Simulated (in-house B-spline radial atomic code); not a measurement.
**Am⁸⁰⁺: binding energies from hole states**

Aim: the cost of two holes at once in Am⁸⁰⁺, against the sum of the two single holes.

Method: Dirac-Hartree-Fock, average of configuration, Fermi nucleus, basis-set limit. Code: in-house B-spline radial atomic code version 1.

## (1) What is computed

- element: americium (Z = 95)
- charge: +80
- electrons: 15
- configuration: [Ne] 3s2 3p3
- Hamiltonian: Dirac-Coulomb
- nucleus: Fermi, rms radius 5.905 fm

The outer shells:

[Ne] 3s2 3p3
```
[Ne] core
3s [↑↓]
3p [↑ ][↑ ][↑ ]
```

The boxes draw the filling by Hund's rule, which heavy ions in jj coupling don't follow; these runs average over all states of the configuration.

The run's settings:

```ini
Z = 95
electrons = 15.0
configuration = [Ne] 3s2 3p3
hamiltonian = dirac
method = hf
spin_polarised = False
nucleus = fermi
rms_radius = 5.9048
mass_number = 243
atomic_mass = 243.061379889
speed_of_light = 137.035999084
```

This reference run was done before. Its total energy is -21840.016849 hartree, and its levels are (the highest eight at most):

| orbital | occupation | energy (eV) | <r> (bohr) |
| --- | --- | --- | --- |
| 1s1/2 | 2 | -133620.9 | 0.01301 |
| 2s1/2 | 2 | -31364.3 | 0.05320 |
| 2p1/2 | 2 | -30587.7 | 0.04292 |
| 2p3/2 | 4 | -25988.8 | 0.05318 |
| 3s1/2 | 2 | -12536.0 | 0.1315 |
| 3p1/2 | 1 | -12263.5 | 0.1223 |
| 3p3/2 | 2 | -11021.6 | 0.1377 |

Single holes known from earlier runs (ΔSCF): 1s 133583.6 eV, 2p1/2 30562.6 eV, 2p3/2 25981.8 eV, 3s 12535.3 eV, 3p 11434.8 eV.

## (2) The 2p3/2 and 2p1/2 holes

In configurations, a minus sign after the shell means j = l − 1/2 and a plus sign j = l + 1/2; the count of electrons follows.

The run's settings:

```ini
Z = 95
electrons = 13.0
configuration = 1s2 2s2 2p-1 2p+3 3s2 3p3
hamiltonian = dirac
method = hf
spin_polarised = False
nucleus = fermi
rms_radius = 5.9048
mass_number = 243
atomic_mass = 243.061379889
speed_of_light = 137.035999084
```

## (3) The 3s and 3p holes

The settings differ from step 2 so:

```diff
@@ -2,3 +2,3 @@
 electrons = 13.0
-configuration = 1s2 2s2 2p-1 2p+3 3s2 3p3
+configuration = 1s2 2s2 2p6 3s1 3p2
 hamiltonian = dirac
```

## (4) The 2p1/2 and 3s holes

The settings differ from step 3 so:

```diff
@@ -2,3 +2,3 @@
 electrons = 13.0
-configuration = 1s2 2s2 2p6 3s1 3p2
+configuration = 1s2 2s2 2p-1 2p+4 3s1 3p3
 hamiltonian = dirac
```

## (5) The 1s and 3s holes

The settings differ from step 4 so:

```diff
@@ -2,3 +2,3 @@
 electrons = 13.0
-configuration = 1s2 2s2 2p-1 2p+4 3s1 3p3
+configuration = 1s1 2s2 2p6 3s1 3p3
 hamiltonian = dirac
```

## (6) The 1s and 1s holes

The settings differ from step 5 so:

```diff
@@ -2,3 +2,3 @@
 electrons = 13.0
-configuration = 1s1 2s2 2p6 3s1 3p3
+configuration = 2s2 2p6 3s2 3p3
 hamiltonian = dirac
```

**Question.** What does each hole state cost in eV, and how does that compare with the orbital energies or single holes?

As calculated:

| two holes | ΔSCF (eV) | less the two single holes (eV) |
| --- | --- | --- |
| 2p3/2 and 2p1/2 | 57021.6 | 477.26 |
| 3s and 3p | 24134.9 | 164.86 |
| 2p1/2 and 3s | 43341.3 | 243.43 |
| 1s and 3s | 146389.7 | 270.76 |
| 1s and 1s | 269114.9 | 1947.64 |

**Reading.** Two holes cost more than the sum of each, because the second electron leaves a more charged ion. The excess runs from 164.9 eV (3s and 3p) to 1947.6 eV (1s and 1s); it tends to be largest where both holes are compact. Two partly filled shells share a symmetry and can mix in the average, which may lower the energy, in these hole states: 2p3/2 and 2p1/2; 2p1/2 and 3s; 1s and 3s; 2p1/2; 2p3/2. Values are for the free ion, measured from the vacuum level.

Time and hardware: 11 timed runs behind this took 0.16 to 0.42 s of wall time each (median 0.18 s), on one thread (processor not recorded).
